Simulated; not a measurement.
# AlNi: magnetic states, part 2 of 2

This session on AlNi sets out to make a base run at the listed cell, then find which magnetic order is lowest.

DFT PBE, scalar-relativistic, plane waves, PAW for the base; runs at other levels say so in their headings and inputs. Earlier steps stand in the parts before. Steps at another level of theory say so in their titles or inputs.

### Step 5. Start: antiferromagnetic, doubled cell, propagation vector (0, 0, 1/2)

File input.yaml:

```yaml
crystal:
  lattice:
    - [2.300681, -1.39468, 0.0]
    - [2.300681, 1.39468, 0.0]
    - [-2.712902, 0.0, 7.761676]
  atoms:
    - { symbol: Al, position: [0.0, 0.0, 0.0] }
    - { symbol: Ni, position: [0.5, 0.5, 0.25], spin: 2.0 }
    - { symbol: Al, position: [0.0, 0.0, 0.5] }
    - { symbol: Ni, position: [0.5, 0.5, 0.75], spin: -2.0 }
basis:
  ecutwfc: 420
kpoints:
  mp_grid: { grid: [18, 18, 6] }
hamiltonian:
  xc: pbe
scf:
  occupations: { method: gaussian, width: 0.1 }
  lower_state_search: "off"
output:
  forces: true
  stress: true
  eigenvalues: true
  populations: true
magnetization:
  spin_polarized: true
```

On the command line:

```console
dft run input.yaml --threads 1 --pin off --max-ram 2560MiB --backend cpu --events-out ev --progress --plain --runs-dir out
```

What it wrote (excerpt; [...] marks lines left out):

```text
Warning: RAYON_NUM_THREADS=1 ignored (pool sized by the plan → 1); use --threads N
[...]
Pseudopotentials: kind: paw
Pseudopotential: Al, paw, valence charge 3, recommended cutoff 420 eV (normal), Al.paw
Pseudopotential: Ni, paw, valence charge 18, recommended cutoff 420 eV (normal), Ni.paw
Functional definition: PBE
[...]
Crystal: 4 atoms, lattice volume = 49.810 Å³
Basis set: ecut = 420 eV, 979 PW (Γ), exchange–correlation on 36×36×120 points (8 copies of the dense FFT grid, shifted against one another)
Bands: 28, of which v1, the nominal top of the filled ones, is band 21 counted from 1 (20 counted from 0)
Symmetry: 4 space group operations
Space group: C2/m (ITA 12), of the structure as read, at distance tolerance 3.7e-5 Å
Magnetic group: BNS 12.63 (UNI 70), of the structure as read, at distance tolerance 3.7e-5 Å
k-points: 524 of 1944
[...]
Starting moments: Σ|m| = 4 μB on 2 of 4 sites
Starting magnetic order: antiferromagnet; a translation exchanges its spin sublattices: spin-degenerate at every k-point
[...]
WARN: the starting moments were not kept: the SCF closed with an absolute magnetisation of 3.4e-6 μB, where they sum to 4 μB in size (2 sites). That is at most 0.1 of that sum. Measured as dr2_m measures the in/out step, that magnetisation stands 2.7e-12 eV from none, at or under the [...]
Per-site moments (μB) at R_I (Å): [(-5.8851290036232436e-18, 1.0246576410865735), (-4.450242459494414e-7, 1.0246576410865735), (5.885130698843066e-18, 1.0246576410865735), (4.450242459494414e-7, 1.0246576410865735)]
Free energy (F): -12756.083520 eV
[...]
E sigma→0 (E₀):  -12756.079721 eV
Entropy (-TS):   -0.007597 eV (-1.899 meV/atom)
Fermi energy:    13.136555 eV
[...]
--- Forces (eV/Å), atoms counted from 1 ---
  atom   1  Al    -0.00000000    -0.00000000     0.00000000
  atom   2  Ni    -0.00000000     0.00000000     0.00000000
  atom   3  Al     0.00000000     0.00000000    -0.00000000
  atom   4  Ni    -0.00000000     0.00000000     0.00000000
[...]
--- Stress (GPa, compression-positive) ---
        2.603842      -0.000000      -0.714487
       -0.000000       0.848848      -0.000000
       -0.714486      -0.000000       2.152555
  P = ⅓ Tr σ = 1.8684 GPa (18.684 kbar)
--- Band table (eV; the first three rows and the last of 1048) ---
[...]
--- Löwdin populations: 4 sites ---
  site symbol       q [e]    m [muB]
     0     Al      3.2890    -0.0000
     1     Ni     17.5269    -0.0000
     2     Al      3.2890    -0.0000
     3     Ni     17.5269     0.0000
  spilling = 0.008769 (of n_electrons = 42.000000)
```

It took 79 s on 1 thread of AMD EPYC 7R43 (Zen 3), shared host; peak memory 1 GiB.

This run gives -3189.0199 eV/atom at zero smearing, pressure 1.87 GPa and no gap on the mesh. The moments have vanished. The log warns that the starting moments were lost.

### Step 6. Which state is lowest

All runs keep the base geometry. A propagation vector, in units of the reciprocal vectors, doubles the cell. Energies are extrapolated to zero smearing. The moments by site are integrated in spheres around the atoms, sized by the neighbour distance.

```
                                                          start                    ends  energy above the lowest (meV/atom)  site moments (μB)  gap on the mesh (eV)  pressure (GPa)  CPU time
                                                        no spin  non-magnetic (imposed)                                0.00               none                 metal             1.9      30 s
                                large parallel starting moments            non-magnetic                                0.00     none over 0.05                 metal             1.9   1.9 min
antiferromagnetic, doubled cell, propagation vector (0, 0, 1/2)            non-magnetic                                0.00     none over 0.05                 metal             1.9      79 s
```

### Step 7. Start: no spin polarisation, with r2SCAN

File input.yaml:

```yaml
crystal:
  lattice:
    - [2.300681, -1.39468, 0.0]
    - [2.300681, 1.39468, 0.0]
    - [-1.356451, 0.0, 3.880838]
  atoms:
    - { symbol: Al, position: [0.0, 0.0, 0.0] }
    - { symbol: Ni, position: [0.5, 0.5, 0.5] }
basis:
  ecutwfc: 500
kpoints:
  mp_grid: { grid: [18, 18, 12] }
hamiltonian:
  xc: r2scan
scf:
  occupations: { method: gaussian, width: 0.1 }
  lower_state_search: "off"
output:
  forces: true
  stress: true
  eigenvalues: true
```

On the command line:

```console
dft run input.yaml --threads 1 --pin off --max-ram 2560MiB --backend cpu --events-out ev --progress --plain --runs-dir out
```

What it wrote (excerpt; [...] marks lines left out):

```text
Warning: RAYON_NUM_THREADS=1 ignored (pool sized by the plan → 1); use --threads N
[...]
Pseudopotentials: kind: paw
Pseudopotential: Al, paw, valence charge 3, recommended cutoff 500 eV (meta_gga), Al.paw
Pseudopotential: Ni, paw, valence charge 18, recommended cutoff 500 eV (meta_gga), Ni.paw
Functional definition: r2SCAN
[...]
Crystal: 2 atoms, lattice volume = 24.905 Å³
Basis set: ecut = 500 eV, 625 PW (Γ), exchange–correlation on 80×80×120 points (64 copies of the dense FFT grid, shifted against one another)
Bands: 15, of which v1, the nominal top of the filled ones, is band 11 counted from 1 (10 counted from 0)
Symmetry: 4 space group operations
Space group: C2/m (ITA 12), of the structure as read, at distance tolerance 2.9e-5 Å
k-points: 1037 of 3888
[...]
SCF iter   1: F=-6386.384303 eV  HF=-6386.448462 eV  |F-HF|=6.42e-2  |Δ(HF+E_count)|=         —  Δρ=2.85e-2  dr2=1.58e-1  dr2_τ=5.05e-2  ethr=1.77e-3  ⟨swp⟩=4.8  Hψ=76320  notcnv=0
[...]
SCF iter   8: F=-6386.496458 eV  HF=-6386.496458 eV  |F-HF|=7.96e-10  |Δ(HF+E_count)|=   6.92e-8  Δρ=7.82e-6  dr2=8.94e-9  dr2_τ=8.68e-10  ethr=4.76e-10  ⟨swp⟩=5.4  Hψ=72040  notcnv=0
[...]
SCF converged after 8 iterations
Free energy (F): -6386.496458 eV
[...]
E sigma→0 (E₀):  -6386.494643 eV
Entropy (-TS):   -0.003630 eV (-1.815 meV/atom)
Fermi energy:    12.992093 eV
[...]
--- Forces (eV/Å), atoms counted from 1 ---
  atom   1  Al     0.00000000     0.00000000    -0.00000000
  atom   2  Ni     0.00000000     0.00000000     0.00000000
[...]
--- Stress (GPa, compression-positive) ---
       -2.298935      -0.000000      -0.590558
       -0.000000      -4.076641      -0.000000
       -0.590554      -0.000000      -2.422576
  P = ⅓ Tr σ = -2.9327 GPa (-29.327 kbar)
--- Band table (eV; the first three rows and the last of 1037) ---
  k-point 0: bands = ["-93.7138", "-52.8296", "-52.5237", "-52.5035", "1.5518", "9.3250", "11.1100", "11.1307", "11.4219", "11.5657", "11.6840", "15.9393", "27.3039", "27.9617", "28.8986"]
[...]
```

Wall time 54 s (1 thread of AMD EPYC 7R43 (Zen 3), shared host); peak memory 0.77 GiB.

This run gives -3193.2473 eV/atom at zero smearing, pressure -2.93 GPa and no gap on the mesh.

### Step 8. Magnetic start with r2SCAN: large parallel starting moments

Edit input.yaml of step 7 so:

```diff
@@ -7,3 +7,3 @@
     - { symbol: Al, position: [0.0, 0.0, 0.0] }
-    - { symbol: Ni, position: [0.5, 0.5, 0.5] }
+    - { symbol: Ni, position: [0.5, 0.5, 0.5], spin: 3.5 }
 basis:
@@ -21 +21,4 @@
   eigenvalues: true
+  populations: true
+magnetization:
+  spin_polarized: true
```

On the command line:

```console
dft run input.yaml --threads 1 --pin off --max-ram 2560MiB --backend cpu --events-out ev --progress --plain --runs-dir out
```

What it wrote (excerpt; [...] marks lines left out):

```text
Warning: RAYON_NUM_THREADS=1 ignored (pool sized by the plan → 1); use --threads N
[...]
Pseudopotentials: kind: paw
Pseudopotential: Al, paw, valence charge 3, recommended cutoff 500 eV (meta_gga), Al.paw
Pseudopotential: Ni, paw, valence charge 18, recommended cutoff 500 eV (meta_gga), Ni.paw
Functional definition: r2SCAN
[...]
Crystal: 2 atoms, lattice volume = 24.905 Å³
Basis set: ecut = 500 eV, 625 PW (Γ), exchange–correlation on 80×80×120 points (64 copies of the dense FFT grid, shifted against one another)
Bands: 17, of which v1, the nominal top of the filled ones, is band 11 counted from 1 (10 counted from 0)
Symmetry: 4 space group operations
Space group: C2/m (ITA 12), of the structure as read, at distance tolerance 2.9e-5 Å
Magnetic group: BNS 12.58 (UNI 65), of the structure as read, at distance tolerance 2.9e-5 Å
k-points: 1037 of 3888
[...]
Starting moments: Σ|m| = 3.5 μB on 1 of 2 sites
[...]
WARN: the starting moments were not kept: the SCF closed with an absolute magnetisation of 1.2e-5 μB, where they sum to 3.5 μB in size (1 site). That is at most 0.1 of that sum. Measured as dr2_m measures the in/out step, that magnetisation stands 1.7e-10 eV from none, at or under the [...]
Spin contamination: 0.0000 ħ² per cell (⟨S²⟩ above its minimum at these occupations)
Per-site moments (μB) at R_I (Å): [(-5.2101356337781e-7, 1.0246576410865735), (3.7736223382764433e-6, 1.0246576410865735)]
Free energy (F): -6386.496458 eV
[...]
E sigma→0 (E₀):  -6386.494643 eV
Entropy (-TS):   -0.003630 eV (-1.815 meV/atom)
Fermi energy:    12.992099 eV
[...]
--- Forces (eV/Å), atoms counted from 1 ---
  atom   1  Al     0.00000000     0.00000000    -0.00000000
  atom   2  Ni     0.00000000     0.00000000    -0.00000000
[...]
--- Stress (GPa, compression-positive) ---
       -2.299578      -0.000000      -0.590580
       -0.000000      -4.077273      -0.000000
       -0.590580      -0.000000      -2.422534
  P = ⅓ Tr σ = -2.9331 GPa (-29.331 kbar)
--- Band table (eV; the first three rows and the last of 2074) ---
  k-point 0 ↑: bands = ["-93.7137", "-52.8296", "-52.5237", "-52.5035", "1.5518", "9.3250", "11.1100", "11.1307", "11.4220", "11.5657", "11.6840", "15.9393", "27.3038", "27.9617", "28.8986", "28.9347", "31.7102"]
[...]
--- Löwdin populations: 2 sites ---
  site symbol       q [e]    m [muB]
     0     Al      3.2834    -0.0000
     1     Ni     17.5276     0.0000
  spilling = 0.008998 (of n_electrons = 21.000000)
```

Wall time 5.5 min (1 thread of AMD EPYC 7R43 (Zen 3), shared host); peak memory 1.1 GiB.

Result: -3193.2473 eV/atom at zero smearing, pressure -2.93 GPa and no gap on the mesh. The moments have vanished. The log warns that the starting moments were lost; that the state wasn't tested for a lower one.

### Step 9. Which state is lowest with r2SCAN

All runs keep the base geometry. Energies are extrapolated to zero smearing. Site moments are spin moments in atom-centred spheres that scale with the neighbour distance.

```
                          start                    ends  energy above the lowest (meV/atom)  site moments (μB)  gap on the mesh (eV)  pressure (GPa)  CPU time
                        no spin  non-magnetic (imposed)                                0.00               none                 metal            -2.9      54 s
large parallel starting moments            non-magnetic                                0.00     none over 0.05                 metal            -2.9   5.5 min
```

### Step 10. Results

What follows sums up all 2 parts.

```
                  quantity                                                          value
                  base run  pressure 1.9 GPa, largest force 0.00 eV/Å, no gap on the mesh
            magnetic state                      non-magnetic from all starts in the table
magnetic state with r2SCAN                      non-magnetic from all starts in the table
```

All starts in the table end without moments: as far as tried, the cell is non-magnetic at this level. All starts in the table with r2SCAN end without moments: as far as tried, the cell is non-magnetic at this level. A spin-polarised run here lost its starting moments, which speaks against magnetism, though one start doesn't rule it out.
